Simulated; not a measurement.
# GeH2+ (doublet): PBE, r2SCAN, PBE0, B3LYP, BHLYP, wB97M-V, B2PLYP, RPA-PBE over vertical gaps between states and displaced geometries, cc-pVTZ, part 2 of 3

Gaussian basis; cc-pVTZ, all electrons in the functionals, frozen cores in the correlation of double hybrids and RPA. Earlier steps stand in the parts before.

## 16. B3LYP, displaced geometry v1

in.yaml reads:

```yaml
crystal:
  periodic: [false, false, false]
  atoms:
    - {symbol: Ge, position_ang: [-0.000625, -0.021025, 0.000876]}
    - {symbol: H, position_ang: [-0.001458, 0.727953, -1.360139]}
    - {symbol: H, position_ang: [0.046506, 0.787263, 1.296972]}
basis:
  gaussian: {orbitals: cc-pVTZ}
total_charge: 1
magnetization: {spin_polarized: true, initial_magnetization: 1}
hamiltonian: {xc: {name: B3LYP}}
```

Started as:

```
$ dft run in.yaml --threads 1 --pin off --events-out ev --progress --plain --max-ram 2393MiB
```

Output, cut to the lines that bear on the results:

```text
Functional definition: B3LYP
  name "B3LYP"
  cite "Stephens, Devlin, Chabalowski & Frisch, J. Phys. Chem. 98, 11623 (1994) doi:10.1021/j100096a001"
  cite "Becke, Phys. Rev. A 38, 3098 (1988) doi:10.1103/PhysRevA.38.3098"
  cite "Lee, Yang & Parr, Phys. Rev. B 37, 785 (1988) doi:10.1103/PhysRevB.37.785"
  cite "Vosko, Wilk & Nusair, Can. J. Phys. 58, 1200 (1980) doi:10.1139/p80-159"
[...]
534 factors; their error is unknown
[...]
mean field -56542.58360483 eV, -2077.9016215379 hartree, gradient 3.3e-5 eV, S^2 0.752471; 0 other end points of the search recorded, 0 dependent functions left out
reference -56542.58379838 eV, -2077.9016286505 hartree; 17, 16 occupied and 54, 55 virtual orbitals, 534 factors
Total energy: -56542.58379838 eV, -2077.9016286505 hartree
```

Wall time 1.4 s (1 thread of Arm Neoverse V2, shared host).

From the report: ⟨S²⟩ of the determinant 0.752 (pure doublet: 0.75).

From charge 1, doublet: +0.7 kJ/mol.

## 17. B3LYP, displaced geometry v2

in.yaml reads:

```yaml
crystal:
  periodic: [false, false, false]
  atoms:
    - {symbol: Ge, position_ang: [0.003418, -0.020448, -0.000203]}
    - {symbol: H, position_ang: [-0.161457, 0.753045, -1.338471]}
    - {symbol: H, position_ang: [-0.084836, 0.720622, 1.353073]}
basis:
  gaussian: {orbitals: cc-pVTZ}
total_charge: 1
magnetization: {spin_polarized: true, initial_magnetization: 1}
hamiltonian: {xc: {name: B3LYP}}
```

Same command.

Output, cut to the lines that bear on the results:

```text
Functional definition: B3LYP
  name "B3LYP"
  cite "Stephens, Devlin, Chabalowski & Frisch, J. Phys. Chem. 98, 11623 (1994) doi:10.1021/j100096a001"
  cite "Becke, Phys. Rev. A 38, 3098 (1988) doi:10.1103/PhysRevA.38.3098"
  cite "Lee, Yang & Parr, Phys. Rev. B 37, 785 (1988) doi:10.1103/PhysRevB.37.785"
  cite "Vosko, Wilk & Nusair, Can. J. Phys. 58, 1200 (1980) doi:10.1139/p80-159"
[...]
534 factors; their error is unknown
[...]
mean field -56542.59010317 eV, -2077.9018603474 hartree, gradient 3.0e-5 eV, S^2 0.752517; 0 other end points of the search recorded, 0 dependent functions left out
reference -56542.59029695 eV, -2077.9018674686 hartree; 17, 16 occupied and 54, 55 virtual orbitals, 534 factors
Total energy: -56542.59029695 eV, -2077.9018674686 hartree
```

Run time: 1.4 s. Hardware: 1 thread of Arm Neoverse V2, shared host.

From the report: ⟨S²⟩ of the determinant 0.753 (pure doublet: 0.75).

From charge 1, doublet: +0.1 kJ/mol.

## 18. BHLYP, charge 1, doublet

in.yaml reads:

```yaml
crystal:
  periodic: [false, false, false]
  atoms:
    - {symbol: Ge, position_ang: [0.000000, -0.020660, 0.000000]}
    - {symbol: H, position_ang: [0.000000, 0.744460, -1.349862]}
    - {symbol: H, position_ang: [0.000000, 0.744460, 1.349862]}
basis:
  gaussian: {orbitals: cc-pVTZ}
total_charge: 1
magnetization: {spin_polarized: true, initial_magnetization: 1}
hamiltonian: {xc: {name: BHLYP}}
```

The command is unchanged.

Output, cut to the lines that bear on the results:

```text
Functional definition: BHLYP
  name "BHLYP"
  cite "Becke, J. Chem. Phys. 98, 1372 (1993) doi:10.1063/1.464304"
  cite "Becke, Phys. Rev. A 38, 3098 (1988) doi:10.1103/PhysRevA.38.3098"
  cite "Lee, Yang & Parr, Phys. Rev. B 37, 785 (1988) doi:10.1103/PhysRevB.37.785"
[...]
561 factors; their error is unknown
[...]
mean field -56540.81850045 eV, -2077.8367551483 hartree, gradient 3.3e-5 eV, S^2 0.754662; 0 other end points of the search recorded, 0 dependent functions left out
reference -56540.81863107 eV, -2077.8367599484 hartree; 17, 16 occupied and 54, 55 virtual orbitals, 561 factors
Total energy: -56540.81863107 eV, -2077.8367599484 hartree
```

It took 1.4 s on 1 thread of Arm Neoverse V2, shared host.

From the report: ⟨S²⟩ of the determinant 0.755 (pure doublet: 0.75).

## 19. BHLYP, charge 1, quartet

in.yaml, as its differences from that of step 18:

```diff
@@ -9,3 +9,3 @@
 total_charge: 1
-magnetization: {spin_polarized: true, initial_magnetization: 1}
+magnetization: {spin_polarized: true, initial_magnetization: 3}
 hamiltonian: {xc: {name: BHLYP}}
```

Same command.

Output, cut to the lines that bear on the results:

```text
Functional definition: BHLYP
  name "BHLYP"
  cite "Becke, J. Chem. Phys. 98, 1372 (1993) doi:10.1063/1.464304"
  cite "Becke, Phys. Rev. A 38, 3098 (1988) doi:10.1103/PhysRevA.38.3098"
  cite "Lee, Yang & Parr, Phys. Rev. B 37, 785 (1988) doi:10.1103/PhysRevB.37.785"
[...]
561 factors; their error is unknown
[...]
mean field -56536.28628579 eV, -2077.6701993316 hartree, gradient 4.7e-5 eV, S^2 3.762510; 0 other end points of the search recorded, 0 dependent functions left out
reference -56536.28640749 eV, -2077.6702038041 hartree; 18, 15 occupied and 53, 56 virtual orbitals, 561 factors
Total energy: -56536.28640749 eV, -2077.6702038041 hartree
```

Wall time 1.3 s (1 thread of Arm Neoverse V2, shared host).

From the report: ⟨S²⟩ of the determinant 3.763 (pure quartet: 3.75).

From charge 1, doublet: +437.3 kJ/mol.

## 20. wB97M-V, charge 1, doublet

in.yaml, as its differences from that of step 19:

```diff
@@ -9,3 +9,4 @@
 total_charge: 1
-magnetization: {spin_polarized: true, initial_magnetization: 3}
-hamiltonian: {xc: {name: BHLYP}}
+magnetization: {spin_polarized: true, initial_magnetization: 1}
+hamiltonian: {xc: {name: wB97M-V}}
+output: {forces: true, orbitals: {seedname: orbitals}}
```

Launched as before.

Output:

```text
Functional definition: wB97M-V
  name "wB97M-V"
  cite "Mardirossian & Head-Gordon, J. Chem. Phys. 144, 214110 (2016) doi:10.1063/1.4952647"
  cite "Becke, J. Chem. Phys. 107, 8554 (1997) doi:10.1063/1.475007"
  cite "Vydrov & Van Voorhis, J. Chem. Phys. 133, 244103 (2010) doi:10.1063/1.3521275"
  # Of w^i u^j: cxij and so on, Table III.
  parameter omega = 0.3/bohr
  parameter cx = 0.15
  parameter cx01 = 1.007
  parameter cx10 = 0.259
  parameter css00 = 0.443
  parameter css04 = -1.437
  parameter css10 = -4.535
  parameter css20 = -3.390
  parameter css43 = 4.278
  parameter cos00 = 1.000
  parameter cos10 = 1.358
  parameter cos20 = 2.924
  parameter cos21 = -8.812
  parameter cos60 = -1.390
  parameter cos61 = 9.142
  parameter b = 6.0
  parameter c = 0.01
  gx(w, u) = 1 - cx + cx01*u + cx10*w
  gss(w, u) = css00 + css04*u^4 + css10*w + css20*w^2 + css43*w^4*u^3
  gos(w, u) = cos00 + cos10*w + (cos20 + cos21*u)*w^2 + (cos60 + cos61*u)*w^6
  exchange = spin_sum(e_x_unif_sr(omega)*gx(b97_w, b97_u_x)) + cx*exact_x_sr(omega) + exact_x_lr(omega)
  correlation = spin_sum(e_c_pw_mod_same_spin*gss(b97_w, b97_u_same))
      + integral(e_c_pw_mod_opposite_spin*gos(b97_w_opposite, b97_u_opposite)) + vv10(b, c)
527 factors; their error is unknown
113 factors; integrals over basis functions are off by at most 5.3e-5 eV
mean field evaluation 1: about -56537.4994 eV, gradient 6.3e0 eV
mean field evaluation 2: about -56537.7704 eV, gradient 1.8e0 eV
mean field evaluation 4: about -56537.7927 eV, gradient 2.3e-1 eV
mean field evaluation 8: about -56537.9191 eV, gradient 8.7e-3 eV
mean field -56537.91907034 eV, -2077.7302030570 hartree, gradient 3.1e-5 eV, S^2 0.752152; 0 other end points of the search recorded, 0 dependent functions left out
the calculation of the forces begins
reference -56537.91910750 eV, -2077.7302044226 hartree; 17, 16 occupied and 54, 55 virtual orbitals, 527 factors
Total energy: -56537.91910750 eV, -2077.7302044226 hartree
Atom 0 at     0.000000    -0.020660     0.000000 Å, force     0.000000     0.132627    -0.000000 eV/Å
Atom 1 at     0.000000     0.744460    -1.349862 Å, force    -0.000000    -0.066313     0.138133 eV/Å
Atom 2 at     0.000000     0.744460     1.349862 Å, force    -0.000000    -0.066313    -0.138133 eV/Å
Dipole moment:    -0.000000     0.067790    -0.000000 e Å
```

Wall time 6 s (1 thread of Arm Neoverse V2, shared host).

From the report: ⟨S²⟩ of the determinant 0.752 (pure doublet: 0.75).

## 21. wB97M-V, charge 1, quartet

in.yaml, as its differences from that of step 20:

```diff
@@ -9,4 +9,4 @@
 total_charge: 1
-magnetization: {spin_polarized: true, initial_magnetization: 1}
+magnetization: {spin_polarized: true, initial_magnetization: 3}
 hamiltonian: {xc: {name: wB97M-V}}
-output: {forces: true, orbitals: {seedname: orbitals}}
+output: {orbitals: {seedname: orbitals}}
```

Launched as before.

Output, cut to the lines that bear on the results:

```text
Functional definition: wB97M-V
  name "wB97M-V"
  cite "Mardirossian & Head-Gordon, J. Chem. Phys. 144, 214110 (2016) doi:10.1063/1.4952647"
  cite "Becke, J. Chem. Phys. 107, 8554 (1997) doi:10.1063/1.475007"
  cite "Vydrov & Van Voorhis, J. Chem. Phys. 133, 244103 (2010) doi:10.1063/1.3521275"
  # Of w^i u^j: cxij and so on, Table III.
[...]
  gx(w, u) = 1 - cx + cx01*u + cx10*w
[...]
      + integral(e_c_pw_mod_opposite_spin*gos(b97_w_opposite, b97_u_opposite)) + vv10(b, c)
527 factors; their error is unknown
113 factors; integrals over basis functions are off by at most 5.3e-5 eV
[...]
mean field -56533.30972800 eV, -2077.5608128502 hartree, gradient 9.0e-5 eV, S^2 3.757626; 0 other end points of the search recorded, 0 dependent functions left out
reference -56533.30976246 eV, -2077.5608141168 hartree; 18, 15 occupied and 53, 56 virtual orbitals, 527 factors
Total energy: -56533.30976246 eV, -2077.5608141168 hartree
```

Wall time 6 s (1 thread of Arm Neoverse V2, shared host).

From the report: ⟨S²⟩ of the determinant 3.758 (pure quartet: 3.75).

From charge 1, doublet: +444.7 kJ/mol.

## 22. wB97M-V, displaced geometry v1

in.yaml reads:

```yaml
crystal:
  periodic: [false, false, false]
  atoms:
    - {symbol: Ge, position_ang: [-0.000625, -0.021025, 0.000876]}
    - {symbol: H, position_ang: [-0.001458, 0.727953, -1.360139]}
    - {symbol: H, position_ang: [0.046506, 0.787263, 1.296972]}
basis:
  gaussian: {orbitals: cc-pVTZ}
total_charge: 1
magnetization: {spin_polarized: true, initial_magnetization: 1}
hamiltonian: {xc: {name: wB97M-V}}
output: {orbitals: {seedname: orbitals}}
```

Same command.

Output, cut to the lines that bear on the results:

```text
Functional definition: wB97M-V
  name "wB97M-V"
  cite "Mardirossian & Head-Gordon, J. Chem. Phys. 144, 214110 (2016) doi:10.1063/1.4952647"
  cite "Becke, J. Chem. Phys. 107, 8554 (1997) doi:10.1063/1.475007"
  cite "Vydrov & Van Voorhis, J. Chem. Phys. 133, 244103 (2010) doi:10.1063/1.3521275"
  # Of w^i u^j: cxij and so on, Table III.
[...]
  gx(w, u) = 1 - cx + cx01*u + cx10*w
[...]
      + integral(e_c_pw_mod_opposite_spin*gos(b97_w_opposite, b97_u_opposite)) + vv10(b, c)
527 factors; their error is unknown
113 factors; integrals over basis functions are off by at most 5.1e-5 eV
[...]
mean field -56537.91687947 eV, -2077.7301225439 hartree, gradient 5.3e-5 eV, S^2 0.752098; 0 other end points of the search recorded, 0 dependent functions left out
reference -56537.91691664 eV, -2077.7301239099 hartree; 17, 16 occupied and 54, 55 virtual orbitals, 527 factors
Total energy: -56537.91691664 eV, -2077.7301239099 hartree
```

Run time: 4.5 s. Hardware: 1 thread of Arm Neoverse V2, shared host.

From the report: ⟨S²⟩ of the determinant 0.752 (pure doublet: 0.75).

From charge 1, doublet: +0.2 kJ/mol.

## 23. wB97M-V, displaced geometry v2

in.yaml reads:

```yaml
crystal:
  periodic: [false, false, false]
  atoms:
    - {symbol: Ge, position_ang: [0.003418, -0.020448, -0.000203]}
    - {symbol: H, position_ang: [-0.161457, 0.753045, -1.338471]}
    - {symbol: H, position_ang: [-0.084836, 0.720622, 1.353073]}
basis:
  gaussian: {orbitals: cc-pVTZ}
total_charge: 1
magnetization: {spin_polarized: true, initial_magnetization: 1}
hamiltonian: {xc: {name: wB97M-V}}
output: {forces: true, orbitals: {seedname: orbitals}}
```

Launched as before.

Output:

```text
Functional definition: wB97M-V
  name "wB97M-V"
  cite "Mardirossian & Head-Gordon, J. Chem. Phys. 144, 214110 (2016) doi:10.1063/1.4952647"
  cite "Becke, J. Chem. Phys. 107, 8554 (1997) doi:10.1063/1.475007"
  cite "Vydrov & Van Voorhis, J. Chem. Phys. 133, 244103 (2010) doi:10.1063/1.3521275"
  # Of w^i u^j: cxij and so on, Table III.
  parameter omega = 0.3/bohr
  parameter cx = 0.15
  parameter cx01 = 1.007
  parameter cx10 = 0.259
  parameter css00 = 0.443
  parameter css04 = -1.437
  parameter css10 = -4.535
  parameter css20 = -3.390
  parameter css43 = 4.278
  parameter cos00 = 1.000
  parameter cos10 = 1.358
  parameter cos20 = 2.924
  parameter cos21 = -8.812
  parameter cos60 = -1.390
  parameter cos61 = 9.142
  parameter b = 6.0
  parameter c = 0.01
  gx(w, u) = 1 - cx + cx01*u + cx10*w
  gss(w, u) = css00 + css04*u^4 + css10*w + css20*w^2 + css43*w^4*u^3
  gos(w, u) = cos00 + cos10*w + (cos20 + cos21*u)*w^2 + (cos60 + cos61*u)*w^6
  exchange = spin_sum(e_x_unif_sr(omega)*gx(b97_w, b97_u_x)) + cx*exact_x_sr(omega) + exact_x_lr(omega)
  correlation = spin_sum(e_c_pw_mod_same_spin*gss(b97_w, b97_u_same))
      + integral(e_c_pw_mod_opposite_spin*gos(b97_w_opposite, b97_u_opposite)) + vv10(b, c)
527 factors; their error is unknown
113 factors; integrals over basis functions are off by at most 5.6e-5 eV
mean field evaluation 1: about -56537.4981 eV, gradient 6.3e0 eV
mean field evaluation 2: about -56537.7708 eV, gradient 1.8e0 eV
mean field evaluation 4: about -56537.7929 eV, gradient 2.3e-1 eV
mean field evaluation 8: about -56537.9192 eV, gradient 8.6e-3 eV
mean field -56537.91924748 eV, -2077.7302095667 hartree, gradient 3.5e-5 eV, S^2 0.752144; 0 other end points of the search recorded, 0 dependent functions left out
the calculation of the forces begins
reference -56537.91928464 eV, -2077.7302109323 hartree; 17, 16 occupied and 54, 55 virtual orbitals, 527 factors
Total energy: -56537.91928464 eV, -2077.7302109323 hartree
Atom 0 at     0.003418    -0.020448    -0.000203 Å, force    -0.024142     0.124590    -0.124251 eV/Å
Atom 1 at    -0.161457     0.753045    -1.338471 Å, force     0.021063    -0.098907     0.170379 eV/Å
Atom 2 at    -0.084836     0.720622     1.353073 Å, force     0.003079    -0.025684    -0.046129 eV/Å
Dipole moment:    -0.011027     0.066050     0.001113 e Å
```

Run time: 6 s. Hardware: 1 thread of Arm Neoverse V2, shared host.

From the report: ⟨S²⟩ of the determinant 0.752 (pure doublet: 0.75).

From charge 1, doublet: 0.0 kJ/mol.

## 24. B2PLYP, charge 1, doublet

in.yaml reads:

```yaml
crystal:
  periodic: [false, false, false]
  atoms:
    - {symbol: Ge, position_ang: [0.000000, -0.020660, 0.000000]}
    - {symbol: H, position_ang: [0.000000, 0.744460, -1.349862]}
    - {symbol: H, position_ang: [0.000000, 0.744460, 1.349862]}
basis:
  gaussian: {orbitals: cc-pVTZ}
total_charge: 1
magnetization: {spin_polarized: true, initial_magnetization: 1}
hamiltonian: {xc: {name: B2PLYP}}
correlation: {electrons: outside_noble_gas}
```

Launched as before.

Output, cut to the lines that bear on the results:

```text
Functional definition: B2PLYP
  name "B2PLYP"
  cite "Grimme, J. Chem. Phys. 124, 034108 (2006) doi:10.1063/1.2148954"
  cite "Becke, Phys. Rev. A 38, 3098 (1988) doi:10.1103/PhysRevA.38.3098"
  cite "Lee, Yang & Parr, Phys. Rev. B 37, 785 (1988) doi:10.1103/PhysRevB.37.785"
[...]
433 factors; integrals over basis functions are off by at most 5.0e-4 eV
[...]
mean field -56529.31804884 eV, -2077.4141213469 hartree, gradient 2.6e-6 eV, S^2 0.755006; 0 other end points of the search recorded, 0 dependent functions left out
14 core orbitals not correlated: weight in the atoms' cores, before any rotation towards them, 0.999 or more for the frozen orbitals, at most 0.000 for the correlated occupied ones
reference -56529.31817120 eV, -2077.4141258437 hartree; 3, 2 occupied and 54, 55 virtual orbitals, 433 factors
second order -2.49502139 eV of doubles, -0.00000000 eV of singles
Total energy: -56529.99182698 eV, -2077.4388822368 hartree
```

Run time: 1.9 s. Hardware: 1 thread of Arm Neoverse V2, shared host.

From the report: ⟨S²⟩ of the determinant 0.755 (pure doublet: 0.75).

## 25. B2PLYP, charge 1, quartet

in.yaml, as its differences from that of step 24:

```diff
@@ -9,3 +9,3 @@
 total_charge: 1
-magnetization: {spin_polarized: true, initial_magnetization: 1}
+magnetization: {spin_polarized: true, initial_magnetization: 3}
 hamiltonian: {xc: {name: B2PLYP}}
```

The command is unchanged.

Output, cut to the lines that bear on the results:

```text
Functional definition: B2PLYP
  name "B2PLYP"
  cite "Grimme, J. Chem. Phys. 124, 034108 (2006) doi:10.1063/1.2148954"
  cite "Becke, Phys. Rev. A 38, 3098 (1988) doi:10.1103/PhysRevA.38.3098"
  cite "Lee, Yang & Parr, Phys. Rev. B 37, 785 (1988) doi:10.1103/PhysRevB.37.785"
[...]
433 factors; integrals over basis functions are off by at most 5.0e-4 eV
[...]
mean field -56524.93221464 eV, -2077.2529449130 hartree, gradient 6.7e-6 eV, S^2 3.764745; 0 other end points of the search recorded, 0 dependent functions left out
14 core orbitals not correlated: weight in the atoms' cores, before any rotation towards them, 0.999 or more for the frozen orbitals, at most 0.001 for the correlated occupied ones
reference -56524.93232901 eV, -2077.2529491158 hartree; 4, 1 occupied and 53, 56 virtual orbitals, 433 factors
second order -2.11629162 eV of doubles, -0.00000000 eV of singles
Total energy: -56525.50372775 eV, -2077.2739476321 hartree
```

It took 1.9 s on 1 thread of Arm Neoverse V2, shared host.

From the report: ⟨S²⟩ of the determinant 3.765 (pure quartet: 3.75).

From charge 1, doublet: +433.0 kJ/mol.

## 26. B2PLYP, displaced geometry v1

in.yaml reads:

```yaml
crystal:
  periodic: [false, false, false]
  atoms:
    - {symbol: Ge, position_ang: [-0.000625, -0.021025, 0.000876]}
    - {symbol: H, position_ang: [-0.001458, 0.727953, -1.360139]}
    - {symbol: H, position_ang: [0.046506, 0.787263, 1.296972]}
basis:
  gaussian: {orbitals: cc-pVTZ}
total_charge: 1
magnetization: {spin_polarized: true, initial_magnetization: 1}
hamiltonian: {xc: {name: B2PLYP}}
correlation: {electrons: outside_noble_gas}
```

Launched as before.

Output, cut to the lines that bear on the results:

```text
Functional definition: B2PLYP
  name "B2PLYP"
  cite "Grimme, J. Chem. Phys. 124, 034108 (2006) doi:10.1063/1.2148954"
  cite "Becke, Phys. Rev. A 38, 3098 (1988) doi:10.1103/PhysRevA.38.3098"
  cite "Lee, Yang & Parr, Phys. Rev. B 37, 785 (1988) doi:10.1103/PhysRevB.37.785"
[...]
433 factors; integrals over basis functions are off by at most 6.8e-4 eV
[...]
mean field -56529.31528753 eV, -2077.4140198706 hartree, gradient 6.9e-6 eV, S^2 0.754887; 0 other end points of the search recorded, 0 dependent functions left out
14 core orbitals not correlated: weight in the atoms' cores, before any rotation towards them, 0.999 or more for the frozen orbitals, at most 0.000 for the correlated occupied ones
reference -56529.31540969 eV, -2077.4140243600 hartree; 3, 2 occupied and 54, 55 virtual orbitals, 433 factors
second order -2.48882378 eV of doubles, -0.00000000 eV of singles
Total energy: -56529.98739211 eV, -2077.4387192585 hartree
```

Wall time 1.9 s (1 thread of Arm Neoverse V2, shared host).

From the report: ⟨S²⟩ of the determinant 0.755 (pure doublet: 0.75).

From charge 1, doublet: +0.4 kJ/mol.

## 27. B2PLYP, displaced geometry v2

in.yaml reads:

```yaml
crystal:
  periodic: [false, false, false]
  atoms:
    - {symbol: Ge, position_ang: [0.003418, -0.020448, -0.000203]}
    - {symbol: H, position_ang: [-0.161457, 0.753045, -1.338471]}
    - {symbol: H, position_ang: [-0.084836, 0.720622, 1.353073]}
basis:
  gaussian: {orbitals: cc-pVTZ}
total_charge: 1
magnetization: {spin_polarized: true, initial_magnetization: 1}
hamiltonian: {xc: {name: B2PLYP}}
correlation: {electrons: outside_noble_gas}
```

Launched as before.

Output, cut to the lines that bear on the results:

```text
Functional definition: B2PLYP
  name "B2PLYP"
  cite "Grimme, J. Chem. Phys. 124, 034108 (2006) doi:10.1063/1.2148954"
  cite "Becke, Phys. Rev. A 38, 3098 (1988) doi:10.1103/PhysRevA.38.3098"
  cite "Lee, Yang & Parr, Phys. Rev. B 37, 785 (1988) doi:10.1103/PhysRevB.37.785"
[...]
433 factors; integrals over basis functions are off by at most 6.8e-4 eV
[...]
mean field -56529.31815085 eV, -2077.4141250957 hartree, gradient 6.5e-6 eV, S^2 0.754989; 0 other end points of the search recorded, 0 dependent functions left out
14 core orbitals not correlated: weight in the atoms' cores, before any rotation towards them, 0.999 or more for the frozen orbitals, at most 0.000 for the correlated occupied ones
reference -56529.31827319 eV, -2077.4141295914 hartree; 3, 2 occupied and 54, 55 virtual orbitals, 433 factors
second order -2.49402817 eV of doubles, -0.00000000 eV of singles
Total energy: -56529.99166079 eV, -2077.4388761295 hartree
```

It took 1.9 s on 1 thread of Arm Neoverse V2, shared host.

From the report: ⟨S²⟩ of the determinant 0.755 (pure doublet: 0.75).

From charge 1, doublet: 0.0 kJ/mol.

## 28. RPA-PBE, charge 1, doublet

in.yaml reads:

```yaml
crystal:
  periodic: [false, false, false]
  atoms:
    - {symbol: Ge, position_ang: [0.000000, -0.020660, 0.000000]}
    - {symbol: H, position_ang: [0.000000, 0.744460, -1.349862]}
    - {symbol: H, position_ang: [0.000000, 0.744460, 1.349862]}
basis:
  gaussian: {orbitals: cc-pVTZ}
total_charge: 1
magnetization: {spin_polarized: true, initial_magnetization: 1}
hamiltonian: {xc: {name: PBE}}
correlation: {method: rpa, electrons: outside_noble_gas}
```

Launched as before.

Output, cut to the lines that bear on the results:

```text
Functional definition: PBE
  name "PBE"
  cite "Perdew, Burke & Ernzerhof, Phys. Rev. Lett. 77, 3865 (1996) doi:10.1103/PhysRevLett.77.3865"
  parent pbe
[...]
433 factors; integrals over basis functions are off by at most 5.0e-4 eV
[...]
mean field -56532.48372138 eV, -2077.5304576671 hartree, gradient 5.1e-6 eV, S^2 0.751554; 0 other end points of the search recorded, 0 dependent functions left out
14 core orbitals not correlated: weight in the atoms' cores, before any rotation towards them, 0.999 or more for the frozen orbitals, at most 0.001 for the correlated occupied ones
reference -56496.29101451 eV, -2076.2004002218 hartree; 3, 2 occupied and 54, 55 virtual orbitals, 433 factors
Total energy: -56501.27211487 eV, -2076.3834522836 hartree
```

Wall time 1.5 s (1 thread of Arm Neoverse V2, shared host).

From the report: ⟨S²⟩ of the determinant 0.752 (pure doublet: 0.75).

(Part 2 of 3 ends here.)
